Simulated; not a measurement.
**CHGeP (triplet): PBE, r2SCAN, PBE0, B3LYP, BHLYP over vertical spin and charge gaps and displaced geometries, cc-pVDZ**

Aim: run CHGeP (triplet) with these functionals over vertical spin and charge gaps and displaced geometries, and hold them against the top wave-function level at the same points.

Method: cc-pVDZ, all electrons in the functionals; program: unnamed code, Gaussian basis.

To be run: PBE, r2SCAN, PBE0, B3LYP, BHLYP, at charge 0, triplet; charge 0, singlet; charge 0, quintet; charge 1, doublet; charge 1, quartet; displaced geometry v1; displaced geometry v2 (not every functional at every point).

21 further runs of the same task are left out: 9 that didn't finish, 12 set aside as unsound or not needed.

## (1) The geometry

The geometry is a PBE0/def2-TZVP stationary point (not a proven minimum). No spin-orbit coupling is included. The filled d shell of Ge may be among the frozen orbitals whatever the setting's name suggests; the logs give the count.

4 atoms, charge 0, spin multiplicity 3.

Atoms are counted from 1 here; the program's logs count them from 0.

Bond lengths: C1–Ge2 1.748 Å, C1–H4 1.078 Å, Ge2–P3 2.082 Å. Angles: Ge2–C1–H4 152.2°, C1–Ge2–P3 162.6°.

No dispersion term is added. B3LYP takes the VWN-RPA correlation.

The geometry shown and the zero of energy belong to the point charge 0, triplet. The yardstick, UCCSD(T), and other wave-function levels (R restricted, U unrestricted, valence and pair active spaces) come from earlier runs.

## (2) PBE, charge 0, triplet

Input file in.yaml:

```yaml
crystal:
  periodic: [false, false, false]
  atoms:
    - {symbol: C, position_ang: [0.000000, -0.284291, 2.059111]}
    - {symbol: Ge, position_ang: [0.000000, 0.088210, 0.351243]}
    - {symbol: P, position_ang: [0.000000, -0.096781, -1.723012]}
    - {symbol: H, position_ang: [0.000000, 0.004635, 3.097890]}
basis:
  gaussian: {orbitals: cc-pVDZ}
magnetization: {spin_polarized: true, initial_magnetization: 2}
hamiltonian: {xc: {name: PBE}}
output: {orbitals: {seedname: orbitals}}
```

Started as:

```
> dft run in.yaml --threads 1 --pin off --events-out ev --progress --plain --max-ram 2393MiB
```

Log, shortened:

```text
Functional definition: PBE
  name "PBE"
  cite "Perdew, Burke & Ernzerhof, Phys. Rev. Lett. 77, 3865 (1996) doi:10.1103/PhysRevLett.77.3865"
  parent pbe
[...]
698 factors; integrals over basis functions are off by at most 6.5e-4 eV
[...]
mean field -66840.93614970 eV, -2456.3590970878 hartree, gradient 4.5e-5 eV, S^2 2.072403; 8 other end points of the search recorded, 0 dependent functions left out
reference -66840.93617804 eV, -2456.3590981293 hartree; 28, 26 occupied and 36, 38 virtual orbitals, 698 factors
Total energy: -66840.93617804 eV, -2456.3590981293 hartree
```

Wall time 11 s (1 thread of Arm Neoverse V2, shared host).

From the report: ⟨S²⟩ of the determinant 2.072 (pure triplet: 2.00).

## (3) PBE, charge 0, singlet

Changes to in.yaml since step 2:

```diff
@@ -9,3 +9,3 @@
   gaussian: {orbitals: cc-pVDZ}
-magnetization: {spin_polarized: true, initial_magnetization: 2}
+magnetization: {spin_polarized: true, initial_magnetization: 0}
 hamiltonian: {xc: {name: PBE}}
```

The command is unchanged.

Log, shortened:

```text
Functional definition: PBE
  name "PBE"
  cite "Perdew, Burke & Ernzerhof, Phys. Rev. Lett. 77, 3865 (1996) doi:10.1103/PhysRevLett.77.3865"
  parent pbe
[...]
698 factors; integrals over basis functions are off by at most 6.5e-4 eV
[...]
mean field -66840.66114147 eV, -2456.3489907217 hartree, gradient 2.5e-6 eV, S^2 1.005736; 21 other end points of the search recorded, 0 dependent functions left out
reference -66840.66116942 eV, -2456.3489917488 hartree; 27, 27 occupied and 37, 37 virtual orbitals, 698 factors
Total energy: -66840.66116942 eV, -2456.3489917488 hartree
```

Run time: 30 s. Hardware: 1 thread of Arm Neoverse V2, shared host.

From the report: ⟨S²⟩ of the determinant 1.006 (pure singlet: 0.00). The determinant is far from a pure spin state, so its energy mixes those of several spin states (harmless only where they are near-degenerate, as at dissociation).

From charge 0, triplet: +6.3 kcal/mol.

## (4) PBE, charge 0, quintet

Changes to in.yaml since step 3:

```diff
@@ -9,3 +9,3 @@
   gaussian: {orbitals: cc-pVDZ}
-magnetization: {spin_polarized: true, initial_magnetization: 0}
+magnetization: {spin_polarized: true, initial_magnetization: 4}
 hamiltonian: {xc: {name: PBE}}
```

Same command.

Log, shortened:

```text
Functional definition: PBE
  name "PBE"
  cite "Perdew, Burke & Ernzerhof, Phys. Rev. Lett. 77, 3865 (1996) doi:10.1103/PhysRevLett.77.3865"
  parent pbe
[...]
698 factors; integrals over basis functions are off by at most 6.5e-4 eV
[...]
mean field -66837.64064908 eV, -2456.2379896739 hartree, gradient 3.9e-6 eV, S^2 6.028038; 9 other end points of the search recorded, 0 dependent functions left out
reference -66837.64067981 eV, -2456.2379908029 hartree; 29, 25 occupied and 35, 39 virtual orbitals, 698 factors
Total energy: -66837.64067981 eV, -2456.2379908029 hartree
```

It took 15 s on 1 thread of Arm Neoverse V2, shared host.

From the report: ⟨S²⟩ of the determinant 6.028 (pure quintet: 6.00).

From charge 0, triplet: +76.0 kcal/mol.

## (5) PBE, charge 1, doublet

Changes to in.yaml since step 4:

```diff
@@ -9,3 +9,4 @@
   gaussian: {orbitals: cc-pVDZ}
-magnetization: {spin_polarized: true, initial_magnetization: 4}
+total_charge: 1
+magnetization: {spin_polarized: true, initial_magnetization: 1}
 hamiltonian: {xc: {name: PBE}}
```

Same command.

Log, shortened:

```text
Functional definition: PBE
  name "PBE"
  cite "Perdew, Burke & Ernzerhof, Phys. Rev. Lett. 77, 3865 (1996) doi:10.1103/PhysRevLett.77.3865"
  parent pbe
[...]
698 factors; integrals over basis functions are off by at most 6.5e-4 eV
[...]
mean field -66832.20166667 eV, -2456.0381107568 hartree, gradient 8.9e-6 eV, S^2 1.195420; 16 other end points of the search recorded, 0 dependent functions left out
reference -66832.20169434 eV, -2456.0381117736 hartree; 27, 26 occupied and 37, 38 virtual orbitals, 698 factors
Total energy: -66832.20169434 eV, -2456.0381117736 hartree
```

Run time: 21 s. Hardware: 1 thread of Arm Neoverse V2, shared host.

From the report: ⟨S²⟩ of the determinant 1.195 (pure doublet: 0.75).

From charge 0, triplet: +201.4 kcal/mol.

## (6) PBE, charge 1, quartet

Changes to in.yaml since step 5:

```diff
@@ -10,3 +10,3 @@
 total_charge: 1
-magnetization: {spin_polarized: true, initial_magnetization: 1}
+magnetization: {spin_polarized: true, initial_magnetization: 3}
 hamiltonian: {xc: {name: PBE}}
```

The command is unchanged.

Log, shortened:

```text
Functional definition: PBE
  name "PBE"
  cite "Perdew, Burke & Ernzerhof, Phys. Rev. Lett. 77, 3865 (1996) doi:10.1103/PhysRevLett.77.3865"
  parent pbe
[...]
698 factors; integrals over basis functions are off by at most 6.5e-4 eV
[...]
mean field -66831.80591849 eV, -2456.0235672793 hartree, gradient 6.0e-6 eV, S^2 3.790546; 5 other end points of the search recorded, 0 dependent functions left out
reference -66831.80594736 eV, -2456.0235683403 hartree; 28, 25 occupied and 36, 39 virtual orbitals, 698 factors
Total energy: -66831.80594736 eV, -2456.0235683403 hartree
```

It took 9.5 s on 1 thread of Arm Neoverse V2, shared host.

From the report: ⟨S²⟩ of the determinant 3.791 (pure quartet: 3.75).

From charge 0, triplet: +210.5 kcal/mol.

## (7) PBE, displaced geometry v1

Input file in.yaml:

```yaml
crystal:
  periodic: [false, false, false]
  atoms:
    - {symbol: C, position_ang: [0.002337, -0.214079, 1.135024]}
    - {symbol: Ge, position_ang: [0.001504, 0.142280, -0.583997]}
    - {symbol: P, position_ang: [0.049468, 0.016599, -2.700865]}
    - {symbol: H, position_ang: [-0.053309, 0.055200, 2.149839]}
basis:
  gaussian: {orbitals: cc-pVDZ}
magnetization: {spin_polarized: true, initial_magnetization: 2}
hamiltonian: {xc: {name: PBE}}
output: {orbitals: {seedname: orbitals}}
```

Launched as before.

Log, shortened:

```text
Functional definition: PBE
  name "PBE"
  cite "Perdew, Burke & Ernzerhof, Phys. Rev. Lett. 77, 3865 (1996) doi:10.1103/PhysRevLett.77.3865"
  parent pbe
[...]
698 factors; integrals over basis functions are off by at most 6.2e-4 eV
[...]
mean field -66840.91761533 eV, -2456.3584159622 hartree, gradient 5.0e-5 eV, S^2 2.076694; 4 other end points of the search recorded, 0 dependent functions left out
reference -66840.91764366 eV, -2456.3584170035 hartree; 28, 26 occupied and 36, 38 virtual orbitals, 698 factors
Total energy: -66840.91764366 eV, -2456.3584170035 hartree
```

Run time: 4.3 s. Hardware: 1 thread of Arm Neoverse V2, shared host.

From the report: ⟨S²⟩ of the determinant 2.077 (pure triplet: 2.00).

From charge 0, triplet: +0.4 kcal/mol.

## (8) PBE, displaced geometry v2

Input file in.yaml:

```yaml
crystal:
  periodic: [false, false, false]
  atoms:
    - {symbol: C, position_ang: [0.126167, -0.282434, 2.050797]}
    - {symbol: Ge, position_ang: [-0.038707, 0.098441, 0.354523]}
    - {symbol: P, position_ang: [0.037914, -0.118974, -1.727912]}
    - {symbol: H, position_ang: [0.121022, -0.072828, 3.111204]}
basis:
  gaussian: {orbitals: cc-pVDZ}
magnetization: {spin_polarized: true, initial_magnetization: 2}
hamiltonian: {xc: {name: PBE}}
output: {orbitals: {seedname: orbitals}}
```

Same command.

Log, shortened:

```text
Functional definition: PBE
  name "PBE"
  cite "Perdew, Burke & Ernzerhof, Phys. Rev. Lett. 77, 3865 (1996) doi:10.1103/PhysRevLett.77.3865"
  parent pbe
[...]
698 factors; integrals over basis functions are off by at most 6.2e-4 eV
[...]
mean field -66840.94056818 eV, -2456.3592594640 hartree, gradient 4.1e-5 eV, S^2 2.074623; 4 other end points of the search recorded, 0 dependent functions left out
reference -66840.94059666 eV, -2456.3592605105 hartree; 28, 26 occupied and 36, 38 virtual orbitals, 698 factors
Total energy: -66840.94059666 eV, -2456.3592605105 hartree
```

Wall time 4 s (1 thread of Arm Neoverse V2, shared host).

From the report: ⟨S²⟩ of the determinant 2.075 (pure triplet: 2.00).

From charge 0, triplet: -0.1 kcal/mol.

## (9) r2SCAN, charge 0, triplet

Input file in.yaml:

```yaml
crystal:
  periodic: [false, false, false]
  atoms:
    - {symbol: C, position_ang: [0.000000, -0.284291, 2.059111]}
    - {symbol: Ge, position_ang: [0.000000, 0.088210, 0.351243]}
    - {symbol: P, position_ang: [0.000000, -0.096781, -1.723012]}
    - {symbol: H, position_ang: [0.000000, 0.004635, 3.097890]}
basis:
  gaussian: {orbitals: cc-pVDZ}
magnetization: {spin_polarized: true, initial_magnetization: 2}
hamiltonian: {xc: {name: r2SCAN}}
```

The command is unchanged.

Log, shortened:

```text
Functional definition: r2SCAN
  name "r2SCAN"
  cite "Furness, Kaplan, Ning, Perdew & Sun, J. Phys. Chem. Lett. 11, 8208 (2020) doi:10.1021/acs.jpclett.0c02405"
  cite "Furness, Kaplan, Ning, Perdew & Sun, J. Phys. Chem. Lett. 11, 9248 (2020) doi:10.1021/acs.jpclett.0c03077"
  parent r2scan
[...]
698 factors; integrals over basis functions are off by at most 6.5e-4 eV
[...]
mean field -66853.52355238 eV, -2456.8216756040 hartree, gradient 3.0e-5 eV, S^2 2.186269; 2 other end points of the search recorded, 0 dependent functions left out
reference -66853.52356138 eV, -2456.8216759347 hartree; 28, 26 occupied and 36, 38 virtual orbitals, 698 factors
Total energy: -66853.52356138 eV, -2456.8216759347 hartree
```

Run time: 7.5 s. Hardware: 1 thread of Arm Neoverse V2, shared host.

From the report: ⟨S²⟩ of the determinant 2.186 (pure triplet: 2.00).

## (10) r2SCAN, charge 0, singlet

Changes to in.yaml since step 9:

```diff
@@ -9,3 +9,3 @@
   gaussian: {orbitals: cc-pVDZ}
-magnetization: {spin_polarized: true, initial_magnetization: 2}
+magnetization: {spin_polarized: true, initial_magnetization: 0}
 hamiltonian: {xc: {name: r2SCAN}}
```

The command is unchanged.

Log, shortened:

```text
Functional definition: r2SCAN
  name "r2SCAN"
  cite "Furness, Kaplan, Ning, Perdew & Sun, J. Phys. Chem. Lett. 11, 8208 (2020) doi:10.1021/acs.jpclett.0c02405"
  cite "Furness, Kaplan, Ning, Perdew & Sun, J. Phys. Chem. Lett. 11, 9248 (2020) doi:10.1021/acs.jpclett.0c03077"
  parent r2scan
[...]
698 factors; integrals over basis functions are off by at most 6.5e-4 eV
[...]
mean field -66853.17970613 eV, -2456.8090394877 hartree, gradient 9.8e-6 eV, S^2 1.071688; 18 other end points of the search recorded, 0 dependent functions left out
reference -66853.17971496 eV, -2456.8090398119 hartree; 27, 27 occupied and 37, 37 virtual orbitals, 698 factors
Total energy: -66853.17971496 eV, -2456.8090398119 hartree
```

It took 92 s on 1 thread of Arm Neoverse V2, shared host.

From the report: ⟨S²⟩ of the determinant 1.072 (pure singlet: 0.00). The determinant is far from a pure spin state, so its energy mixes those of several spin states (harmless only where they are near-degenerate, as at dissociation).

From charge 0, triplet: +7.9 kcal/mol.

## (11) r2SCAN, charge 0, quintet

Changes to in.yaml since step 10:

```diff
@@ -9,3 +9,4 @@
   gaussian: {orbitals: cc-pVDZ}
-magnetization: {spin_polarized: true, initial_magnetization: 0}
+magnetization: {spin_polarized: true, initial_magnetization: 4}
 hamiltonian: {xc: {name: r2SCAN}}
+output: {forces: true}
```

Same command.

Log:

```text
Functional definition: r2SCAN
  name "r2SCAN"
  cite "Furness, Kaplan, Ning, Perdew & Sun, J. Phys. Chem. Lett. 11, 8208 (2020) doi:10.1021/acs.jpclett.0c02405"
  cite "Furness, Kaplan, Ning, Perdew & Sun, J. Phys. Chem. Lett. 11, 9248 (2020) doi:10.1021/acs.jpclett.0c03077"
  parent r2scan
  parameter k0 = 0.174
  parameter k1 = 0.065
  parameter a1 = 4.9479
  exchange = r2scan_x(k0 = k0, k1 = k1, a1 = a1)
  correlation = r2scan_c
698 factors; integrals over basis functions are off by at most 6.5e-4 eV
mean field evaluation 1: about -66843.1396 eV, gradient 3.2e1 eV
mean field evaluation 2: about -66769.7538 eV, gradient 8.1e1 eV
mean field evaluation 4: about -66847.0384 eV, gradient 1.8e1 eV
mean field evaluation 8: about -66850.1073 eV, gradient 1.7e-1 eV
mean field evaluation 16: about -66850.1076 eV, gradient 2.2e-3 eV
mean field evaluation 32: about -66850.4377 eV, gradient 1.1e-5 eV
mean field evaluation 64: about -66849.8378 eV, gradient 3.1e-3 eV
mean field evaluation 96: about -66849.8723 eV, gradient 4.8e-1 eV
mean field -66850.43768850 eV, -2456.7082721981 hartree, gradient 2.1e-7 eV, S^2 6.069863; 9 other end points of the search recorded, 0 dependent functions left out
the calculation of the forces begins
reference -66850.43769780 eV, -2456.7082725399 hartree; 29, 25 occupied and 35, 39 virtual orbitals, 698 factors
Total energy: -66850.43769780 eV, -2456.7082725399 hartree
Atom 0 at     0.000000    -0.284291     2.059111 Å, force     0.000000    -2.044723     3.006541 eV/Å
Atom 1 at     0.000000     0.088210     0.351243 Å, force    -0.000000     3.520139    -0.030440 eV/Å
Atom 2 at     0.000000    -0.096781    -1.723012 Å, force     0.000000    -1.455356    -3.379909 eV/Å
Atom 3 at     0.000000     0.004635     3.097890 Å, force    -0.000000    -0.020060     0.403807 eV/Å
Dipole moment:    -0.000000    -0.092594     0.305711 e Å
```

It took 43 s on 1 thread of Arm Neoverse V2, shared host.

From the report: ⟨S²⟩ of the determinant 6.070 (pure quintet: 6.00).

From charge 0, triplet: +71.2 kcal/mol.

## (12) r2SCAN, charge 1, doublet

Changes to in.yaml since step 11:

```diff
@@ -9,4 +9,4 @@
   gaussian: {orbitals: cc-pVDZ}
-magnetization: {spin_polarized: true, initial_magnetization: 4}
+total_charge: 1
+magnetization: {spin_polarized: true, initial_magnetization: 1}
 hamiltonian: {xc: {name: r2SCAN}}
-output: {forces: true}
```

The command is unchanged.

Log, shortened:

```text
Functional definition: r2SCAN
  name "r2SCAN"
  cite "Furness, Kaplan, Ning, Perdew & Sun, J. Phys. Chem. Lett. 11, 8208 (2020) doi:10.1021/acs.jpclett.0c02405"
  cite "Furness, Kaplan, Ning, Perdew & Sun, J. Phys. Chem. Lett. 11, 9248 (2020) doi:10.1021/acs.jpclett.0c03077"
  parent r2scan
[...]
698 factors; integrals over basis functions are off by at most 6.5e-4 eV
[...]
mean field -66844.65786218 eV, -2456.4958674988 hartree, gradient 3.2e-6 eV, S^2 1.500267; 14 other end points of the search recorded, 0 dependent functions left out
reference -66844.65787142 eV, -2456.4958678383 hartree; 27, 26 occupied and 37, 38 virtual orbitals, 698 factors
Total energy: -66844.65787142 eV, -2456.4958678383 hartree
```

Run time: 73 s. Hardware: 1 thread of Arm Neoverse V2, shared host.

From the report: ⟨S²⟩ of the determinant 1.500 (pure doublet: 0.75). The determinant is far from a pure spin state, so its energy mixes those of several spin states (harmless only where they are near-degenerate, as at dissociation).

From charge 0, triplet: +204.4 kcal/mol.

## (13) r2SCAN, charge 1, quartet

Changes to in.yaml since step 12:

```diff
@@ -10,3 +10,3 @@
 total_charge: 1
-magnetization: {spin_polarized: true, initial_magnetization: 1}
+magnetization: {spin_polarized: true, initial_magnetization: 3}
 hamiltonian: {xc: {name: r2SCAN}}
```

Same command.

Log, shortened:

```text
Functional definition: r2SCAN
  name "r2SCAN"
  cite "Furness, Kaplan, Ning, Perdew & Sun, J. Phys. Chem. Lett. 11, 8208 (2020) doi:10.1021/acs.jpclett.0c02405"
  cite "Furness, Kaplan, Ning, Perdew & Sun, J. Phys. Chem. Lett. 11, 9248 (2020) doi:10.1021/acs.jpclett.0c03077"
  parent r2scan
[...]
698 factors; integrals over basis functions are off by at most 6.5e-4 eV
[...]
mean field -66844.40131882 eV, -2456.4864397041 hartree, gradient 1.0e-6 eV, S^2 3.848959; 4 other end points of the search recorded, 0 dependent functions left out
reference -66844.40132834 eV, -2456.4864400540 hartree; 28, 25 occupied and 36, 39 virtual orbitals, 698 factors
Total energy: -66844.40132834 eV, -2456.4864400540 hartree
```

Run time: 24 s. Hardware: 1 thread of Arm Neoverse V2, shared host.

From the report: ⟨S²⟩ of the determinant 3.849 (pure quartet: 3.75).

From charge 0, triplet: +210.4 kcal/mol.

## (14) r2SCAN, displaced geometry v1

Input file in.yaml:

```yaml
crystal:
  periodic: [false, false, false]
  atoms:
    - {symbol: C, position_ang: [0.002337, -0.214079, 1.135024]}
    - {symbol: Ge, position_ang: [0.001504, 0.142280, -0.583997]}
    - {symbol: P, position_ang: [0.049468, 0.016599, -2.700865]}
    - {symbol: H, position_ang: [-0.053309, 0.055200, 2.149839]}
basis:
  gaussian: {orbitals: cc-pVDZ}
magnetization: {spin_polarized: true, initial_magnetization: 2}
hamiltonian: {xc: {name: r2SCAN}}
output: {forces: true}
```

Launched as before.

Log:

```text
Functional definition: r2SCAN
  name "r2SCAN"
  cite "Furness, Kaplan, Ning, Perdew & Sun, J. Phys. Chem. Lett. 11, 8208 (2020) doi:10.1021/acs.jpclett.0c02405"
  cite "Furness, Kaplan, Ning, Perdew & Sun, J. Phys. Chem. Lett. 11, 9248 (2020) doi:10.1021/acs.jpclett.0c03077"
  parent r2scan
  parameter k0 = 0.174
  parameter k1 = 0.065
  parameter a1 = 4.9479
  exchange = r2scan_x(k0 = k0, k1 = k1, a1 = a1)
  correlation = r2scan_c
698 factors; integrals over basis functions are off by at most 6.2e-4 eV
mean field evaluation 1: about -66836.5793 eV, gradient 5.1e1 eV
mean field evaluation 2: about -66687.3106 eV, gradient 1.1e2 eV
mean field evaluation 4: about -66843.7226 eV, gradient 3.3e1 eV
mean field evaluation 8: about -66853.4877 eV, gradient 3.6e-1 eV
mean field evaluation 16: about -66853.4915 eV, gradient 2.6e-3 eV
mean field -66853.49151847 eV, -2456.8204983797 hartree, gradient 2.9e-5 eV, S^2 2.199064; 2 other end points of the search recorded, 0 dependent functions left out
the calculation of the forces begins
reference -66853.49152748 eV, -2456.8204987106 hartree; 28, 26 occupied and 36, 38 virtual orbitals, 698 factors
Total energy: -66853.49152748 eV, -2456.8204987106 hartree
Atom 0 at     0.002337    -0.214079     1.135024 Å, force     0.086647    -0.445135    -1.599896 eV/Å
Atom 1 at     0.001504     0.142280    -0.583997 Å, force    -0.002001     0.033890    -0.383065 eV/Å
Atom 2 at     0.049468     0.016599    -2.700865 Å, force    -0.004787    -0.003980     0.494121 eV/Å
Atom 3 at    -0.053309     0.055200     2.149839 Å, force    -0.079859     0.415226     1.488840 eV/Å
Dipole moment:    -0.012554     0.071952     0.235156 e Å
```

Run time: 8 s. Hardware: 1 thread of Arm Neoverse V2, shared host.

From the report: ⟨S²⟩ of the determinant 2.199 (pure triplet: 2.00).

From charge 0, triplet: +0.7 kcal/mol.

## (15) r2SCAN, displaced geometry v2

Input file in.yaml:

```yaml
crystal:
  periodic: [false, false, false]
  atoms:
    - {symbol: C, position_ang: [0.126167, -0.282434, 2.050797]}
    - {symbol: Ge, position_ang: [-0.038707, 0.098441, 0.354523]}
    - {symbol: P, position_ang: [0.037914, -0.118974, -1.727912]}
    - {symbol: H, position_ang: [0.121022, -0.072828, 3.111204]}
basis:
  gaussian: {orbitals: cc-pVDZ}
magnetization: {spin_polarized: true, initial_magnetization: 2}
hamiltonian: {xc: {name: r2SCAN}}
output: {forces: true}
```

The command is unchanged.

Log:

```text
Functional definition: r2SCAN
  name "r2SCAN"
  cite "Furness, Kaplan, Ning, Perdew & Sun, J. Phys. Chem. Lett. 11, 8208 (2020) doi:10.1021/acs.jpclett.0c02405"
  cite "Furness, Kaplan, Ning, Perdew & Sun, J. Phys. Chem. Lett. 11, 9248 (2020) doi:10.1021/acs.jpclett.0c03077"
  parent r2scan
  parameter k0 = 0.174
  parameter k1 = 0.065
  parameter a1 = 4.9479
  exchange = r2scan_x(k0 = k0, k1 = k1, a1 = a1)
  correlation = r2scan_c
698 factors; integrals over basis functions are off by at most 6.2e-4 eV
mean field evaluation 1: about -66837.6408 eV, gradient 4.9e1 eV
mean field evaluation 2: about -66702.4814 eV, gradient 1.1e2 eV
mean field evaluation 4: about -66844.3640 eV, gradient 3.2e1 eV
mean field evaluation 8: about -66853.5190 eV, gradient 3.3e-1 eV
mean field evaluation 16: about -66853.5223 eV, gradient 2.3e-3 eV
mean field -66853.52231263 eV, -2456.8216300441 hartree, gradient 2.9e-5 eV, S^2 2.193203; 2 other end points of the search recorded, 0 dependent functions left out
the calculation of the forces begins
reference -66853.52232166 eV, -2456.8216303760 hartree; 28, 26 occupied and 36, 38 virtual orbitals, 698 factors
Total energy: -66853.52232166 eV, -2456.8216303760 hartree
Atom 0 at     0.126167    -0.282434     2.050797 Å, force     0.062454    -0.184866    -0.052991 eV/Å
Atom 1 at    -0.038707     0.098441     0.354523 Å, force    -0.001802     0.071240    -0.153288 eV/Å
Atom 2 at     0.037914    -0.118974    -1.727912 Å, force    -0.018873     0.002385    -0.070477 eV/Å
Atom 3 at     0.121022    -0.072828     3.111204 Å, force    -0.041779     0.111241     0.276756 eV/Å
Dipole moment:    -0.017043     0.073253     0.255506 e Å
```

It took 8.5 s on 1 thread of Arm Neoverse V2, shared host.

From the report: ⟨S²⟩ of the determinant 2.193 (pure triplet: 2.00).

From charge 0, triplet: 0.0 kcal/mol.

(Part 1 of 3 ends here.)
